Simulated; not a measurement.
# CH3AlClNS: single points with varied inputs, part 2 of 2

Gaussian basis; the settings change from run to run.

## (7) revPBE0/6-31++G**

Options: D3(BJ) with three-body dispersion, high accuracy.

in.yaml reads:

```yaml
crystal:
  periodic: [false, false, false]
  atoms:
    - {symbol: N, position_ang: [0.117217, 1.215949, 1.731302]}
    - {symbol: C, position_ang: [0.767504, 0.999318, 0.658999]}
    - {symbol: Al, position_ang: [0.194617, -0.317869, -0.686699]}
    - {symbol: S, position_ang: [-1.640806, -1.397752, -0.250775]}
    - {symbol: Cl, position_ang: [1.254759, -0.695399, -2.450798]}
    - {symbol: H, position_ang: [-0.721290, 0.632528, 1.803117]}
    - {symbol: H, position_ang: [1.676234, 1.601715, 0.536130]}
    - {symbol: H, position_ang: [-1.556134, -2.095689, -1.396976]}
basis:
  gaussian: {orbitals: "6-31++G**"}
hamiltonian: {xc: {name: revPBE0}, dispersion: d3bjatm}
accuracy: high
output: {forces: true}
```

The run is started by

```bash
$ dft run in.yaml --threads 2 --pin off --events-out ev --progress --plain --max-ram 4352MiB
```

The program printed:

```text
Functional definition: revPBE0
  name "revPBE0"
  cite "Zhang & Yang, Phys. Rev. Lett. 80, 890 (1998) doi:10.1103/PhysRevLett.80.890"
  cite "Adamo & Barone, J. Chem. Phys. 110, 6158 (1999) doi:10.1063/1.478522"
  cite "Perdew, Burke & Ernzerhof, Phys. Rev. Lett. 77, 3865 (1996) doi:10.1103/PhysRevLett.77.3865"
  parameter a = 0.25
  parameter kappa = 1.245
  parameter beta = 0.06672455060314922
  exchange = (1 - a)*pbe_x(kappa = kappa, mu = beta*pi^2/3) + a*exact_x
  correlation = pbe_c(beta = beta)
2540 factors; integrals over basis functions are off by at most 1.2e-8 eV
mean field evaluation 1: about -32519.4948 eV, gradient 5.0e1 eV
mean field evaluation 2: about -32508.1050 eV, gradient 8.2e1 eV
mean field evaluation 4: about -32525.5696 eV, gradient 7.0e0 eV
mean field evaluation 8: about -32525.7965 eV, gradient 5.7e-1 eV
mean field evaluation 16: about -32525.7975 eV, gradient 2.3e-4 eV
mean field -32525.79747767 eV, -1195.3010105268 hartree, gradient 3.8e-8 eV, S^2 0.000000; 0 other end points of the search recorded, 0 dependent functions left out
the calculation of the forces begins
reference -32525.79748376 eV, -1195.3010107508 hartree; 31, 31 occupied and 94, 94 virtual orbitals, 2540 factors
Total energy: -32526.24338658 eV, -1195.3173973770 hartree
Atom 0 at     0.117217     1.215949     1.731302 Å, force    -0.273894     0.189792     0.600726 eV/Å
Atom 1 at     0.767504     0.999318     0.658999 Å, force     0.295721    -0.060226    -0.427236 eV/Å
Atom 2 at     0.194617    -0.317869    -0.686699 Å, force     0.005727     0.036129     0.045534 eV/Å
Atom 3 at    -1.640806    -1.397752    -0.250775 Å, force    -0.062321    -0.050435    -0.005431 eV/Å
Atom 4 at     1.254759    -0.695399    -2.450798 Å, force     0.097998    -0.050861    -0.187326 eV/Å
Atom 5 at    -0.721290     0.632528     1.803117 Å, force    -0.041317    -0.023963     0.010121 eV/Å
Atom 6 at     1.676234     1.601715     0.536130 Å, force     0.034570     0.013932    -0.018378 eV/Å
Atom 7 at    -1.556134    -2.095689    -1.396976 Å, force    -0.056484    -0.054367    -0.018009 eV/Å
Dipole moment:    -0.040995    -0.181796    -0.229389 e Å
```

Run time: 5 s. Hardware: 2 threads of AMD EPYC 9R45, shared host; peak memory 0.59 GiB.

Largest force 0.687 eV/Å, dipole 1.42 D.

## (8) PBE/6-31G*

Set apart from the defaults: atoms shaken by 0.03 Å, a point charge of 2.00 e beside it, D4 dispersion, the search for lower states set to light.

in.yaml reads:

```yaml
crystal:
  periodic: [false, false, false]
  atoms:
    - {symbol: N, position_ang: [0.100901, 1.214882, 1.757223]}
    - {symbol: C, position_ang: [0.762620, 0.947728, 0.652957]}
    - {symbol: Al, position_ang: [0.205359, -0.316671, -0.694099]}
    - {symbol: S, position_ang: [-1.657861, -1.377636, -0.254880]}
    - {symbol: Cl, position_ang: [1.220767, -0.703897, -2.486879]}
    - {symbol: H, position_ang: [-0.702892, 0.634294, 1.851372]}
    - {symbol: H, position_ang: [1.669015, 1.595168, 0.535716]}
    - {symbol: H, position_ang: [-1.609255, -2.108499, -1.427206]}
basis:
  gaussian: {orbitals: "6-31G*", point_charges: [{charge: 2.00, position_ang: [6.375, 0.410, 0.223]}]}
hamiltonian: {xc: {name: PBE}, dispersion: d4}
scf: {lower_state_search: light}
output: {forces: true}
```

The command is unchanged.

The program printed:

```text
Functional definition: PBE
  name "PBE"
  cite "Perdew, Burke & Ernzerhof, Phys. Rev. Lett. 77, 3865 (1996) doi:10.1103/PhysRevLett.77.3865"
  parent pbe
  parameter kappa = 0.804
  parameter beta = 0.06672455060314922
  exchange = pbe_x(kappa = kappa, mu = beta*pi^2/3)
  correlation = pbe_c(beta = beta)
1116 factors; their error is unknown
mean field evaluation 1: about -32508.9100 eV, gradient 4.9e1 eV
mean field evaluation 2: about -32465.9310 eV, gradient 1.2e2 eV
mean field evaluation 4: about -32514.2917 eV, gradient 1.8e1 eV
mean field evaluation 8: about -32515.0131 eV, gradient 1.7e-1 eV
mean field evaluation 16: about -32514.9636 eV, gradient 2.0e-3 eV
mean field -32514.96358714 eV, -1194.9028723936 hartree, gradient 1.8e-5 eV, S^2 0.000000; 0 other end points of the search recorded, 0 dependent functions left out
the calculation of the forces begins
reference -32514.96362566 eV, -1194.9028738090 hartree; 31, 31 occupied and 62, 62 virtual orbitals, 1116 factors
Total energy: -32515.17521545 eV, -1194.9106495906 hartree
Atom 0 at     0.100901     1.214882     1.757223 Å, force     2.277254     0.666558    -1.265636 eV/Å
Atom 1 at     0.762620     0.947728     0.652957 Å, force    -0.095258     1.036416     1.627652 eV/Å
Atom 2 at     0.205359    -0.316671    -0.694099 Å, force    -1.123632    -0.616304    -0.114142 eV/Å
Atom 3 at    -1.657861    -1.377636    -0.254880 Å, force     0.192959    -0.211128    -0.424792 eV/Å
Atom 4 at     1.220767    -0.703897    -2.486879 Å, force     0.551554    -0.003623    -0.334067 eV/Å
Atom 5 at    -0.702892     0.634294     1.851372 Å, force    -1.555791    -1.034553     0.142634 eV/Å
Atom 6 at     1.669015     1.595168     0.535716 Å, force    -0.134789    -0.098565    -0.029371 eV/Å
Atom 7 at    -1.609255    -2.108499    -1.427206 Å, force    -0.061172     0.253028     0.419688 eV/Å
Dipole moment:    -0.469777    -0.249640    -0.134256 e Å
```

Run time: 0.75 s. Hardware: 2 threads of AMD EPYC 9R45, shared host.

Largest force 2.689 eV/Å, dipole 2.64 D.

## (9) B97M-V/pcseg-2

Set apart from the defaults: charge +1, multiplicity 2, restricted open-shell orbitals, density fitting with def2-universal-jkfit.

in.yaml reads:

```yaml
crystal:
  periodic: [false, false, false]
  atoms:
    - {symbol: N, position_ang: [0.117217, 1.215949, 1.731302]}
    - {symbol: C, position_ang: [0.767504, 0.999318, 0.658999]}
    - {symbol: Al, position_ang: [0.194617, -0.317869, -0.686699]}
    - {symbol: S, position_ang: [-1.640806, -1.397752, -0.250775]}
    - {symbol: Cl, position_ang: [1.254759, -0.695399, -2.450798]}
    - {symbol: H, position_ang: [-0.721290, 0.632528, 1.803117]}
    - {symbol: H, position_ang: [1.676234, 1.601715, 0.536130]}
    - {symbol: H, position_ang: [-1.556134, -2.095689, -1.396976]}
basis:
  gaussian: {orbitals: pcseg-2, fitting: {mean_field: def2-universal-jkfit}}
total_charge: 1
magnetization: {spin_polarized: false, initial_magnetization: 1}
hamiltonian: {xc: {name: B97M-V}}
```

The command is unchanged.

The program printed:

```text
Functional definition: B97M-V
  name "B97M-V"
  cite "Mardirossian & Head-Gordon, J. Chem. Phys. 142, 074111 (2015) doi:10.1063/1.4907719"
  cite "Becke, J. Chem. Phys. 107, 8554 (1997) doi:10.1063/1.475007"
  cite "Vydrov & Van Voorhis, J. Chem. Phys. 133, 244103 (2010) doi:10.1063/1.3521275"
  # Of w^i u^j: cxij and so on, Table III.
  parameter cx00 = 1.000
  parameter cx01 = 1.308
  parameter cx02 = 1.901
  parameter cx10 = 0.416
  parameter cx11 = 3.070
  parameter css00 = 1.000
  parameter css02 = -1.855
  parameter css10 = -5.668
  parameter css32 = -20.497
  parameter css42 = -20.364
  parameter cos00 = 1.000
  parameter cos01 = 1.573
  parameter cos03 = -6.298
  parameter cos10 = 2.535
  parameter cos32 = -6.427
  parameter b = 6.0
  parameter c = 0.01
  gx(w, u) = cx00 + cx01*u + cx02*u^2 + (cx10 + cx11*u)*w
  gss(w, u) = css00 + css02*u^2 + css10*w + (css32*w^3 + css42*w^4)*u^2
  gos(w, u) = cos00 + cos01*u + cos03*u^3 + cos10*w + cos32*w^3*u^2
  exchange = spin_sum(e_x_unif_s*gx(b97_w, b97_u_x))
  correlation = spin_sum(e_c_pw_mod_same_spin*gss(b97_w, b97_u_same))
      + integral(e_c_pw_mod_opposite_spin*gos(b97_w_opposite, b97_u_opposite)) + vv10(b, c)
590 factors; integrals over basis functions are off by at most 1.2e0 eV
mean field evaluation 1: about -32503.8498 eV, gradient 7.2e1 eV
mean field evaluation 2: about -32503.8520 eV, gradient 7.2e1 eV
mean field evaluation 4: about -32511.4148 eV, gradient 3.9e1 eV
mean field evaluation 8: about -32514.7403 eV, gradient 2.4e1 eV
mean field evaluation 16: about -32517.9750 eV, gradient 2.6e-1 eV
mean field evaluation 32: about -32517.0678 eV, gradient 1.4e1 eV
mean field evaluation 64: about -32500.0991 eV, gradient 6.0e1 eV
mean field evaluation 96: about -32517.8171 eV, gradient 6.0e0 eV
mean field -32517.97765129 eV, -1195.0136372080 hartree, gradient 2.5e-5 eV, S^2 0.750000; 14 other end points of the search recorded, 0 dependent functions left out
reference -32517.97772149 eV, -1195.0136397877 hartree; 31, 30 occupied and 173, 174 virtual orbitals, 590 factors
Total energy: -32517.97772149 eV, -1195.0136397877 hartree
```

Wall time 26 s (2 threads of AMD EPYC 9R45, shared host); peak memory 0.57 GiB.

## (10) HF/6-31G*

Set apart from the defaults: unrestricted orbitals.

in.yaml: that of step 9 with these lines changed.

```diff
@@ -12,5 +12,4 @@
 basis:
-  gaussian: {orbitals: pcseg-2, fitting: {mean_field: def2-universal-jkfit}}
-total_charge: 1
-magnetization: {spin_polarized: false, initial_magnetization: 1}
-hamiltonian: {xc: {name: B97M-V}}
+  gaussian: {orbitals: "6-31G*"}
+magnetization: {spin_polarized: true, initial_magnetization: 0}
+hamiltonian: {xc: {name: HF}}
```

Same command.

The program printed:

```text
Functional definition: HF
  name "HF"
  cite "Fock, Z. Phys. 61, 126 (1930) doi:10.1007/BF01340294"
  parent pbe
  exchange = exact_x
  correlation = 0
871 factors; integrals over basis functions are off by at most 7.4e-4 eV
mean field evaluation 1: about -32462.0194 eV, gradient 2.1e1 eV
mean field evaluation 2: about -32462.0770 eV, gradient 2.1e1 eV
mean field evaluation 4: about -32464.5825 eV, gradient 2.7e0 eV
mean field evaluation 8: about -32464.6487 eV, gradient 1.6e-3 eV
mean field evaluation 16: about -32464.6525 eV, gradient 1.7e-1 eV
mean field evaluation 32: about -32464.5705 eV, gradient 1.0e0 eV
mean field evaluation 64: about -32462.0192 eV, gradient 2.1e1 eV
mean field -32464.65339247 eV, -1193.0540068408 hartree, gradient 2.3e-5 eV, S^2 0.070986; 2 other end points of the search recorded, 0 dependent functions left out
reference -32464.65339247 eV, -1193.0540068408 hartree; 31, 31 occupied and 62, 62 virtual orbitals, 871 factors
Total energy: -32464.65339247 eV, -1193.0540068408 hartree
```

Wall time 1.7 s (2 threads of AMD EPYC 9R45, shared host).

⟨S²⟩ 0.071.

## (11) All runs side by side

| level | charge | multiplicity | geometry | functions | energy (eV) | time |
| --- | --- | --- | --- | --- | --- | --- |
| r2SCAN/x2c-TZVPPall | -1 | 2 | shaken, point charge | 230 | -32610.647 | 7.5 s |
| PBE0/def2-mTZVPP | 0 | 1 | shaken | 134 | -32520.229 | 1 s |
| wB97X/6-31G | 0 | 1 | relaxed | 63 | -32527.558 | 3.3 s |
| revPBE/aug-cc-pVDZ | 0 | 1 | shaken | 154 | -32524.039 | 4.6 s |
| B2GP-PLYP/cc-pVTZ-DK | 0 | 1 | shaken | 204 | -32599.590 | 4.5 s |
| revPBE0/6-31++G** | 0 | 1 | relaxed | 125 | -32526.243 | 5 s |
| PBE/6-31G* | 0 | 1 | shaken, point charge | 93 | -32515.175 | 0.75 s |
| B97M-V/pcseg-2 | 1 | 2 | relaxed | 204 | -32517.978 | 26 s |
| HF/6-31G* | 0 | 1 | relaxed | 93 | -32464.653 | 1.7 s |

## (12) Results

This closing draws on all 2 parts.

| quantity | value |
| --- | --- |
| runs | 9 |
| quickest | PBE/6-31G*, 0.75 s |
| slowest | B97M-V/pcseg-2, 26 s |
| spread of total energies, same state and geometry | 62.9 eV |
| dipole, same state and geometry | 1.16 to 1.42 D |

B97M-V/pcseg-2 took 35 times as long as PBE/6-31G*. The jobs differ in tasks and options as well as level. At the PBE0-D4/def2-TZVP geometry and in the same state, runs without warnings or point charges leave forces up to 1.45 eV/Å (wB97X/6-31G), against 7.7 eV/Å where the atoms were moved.
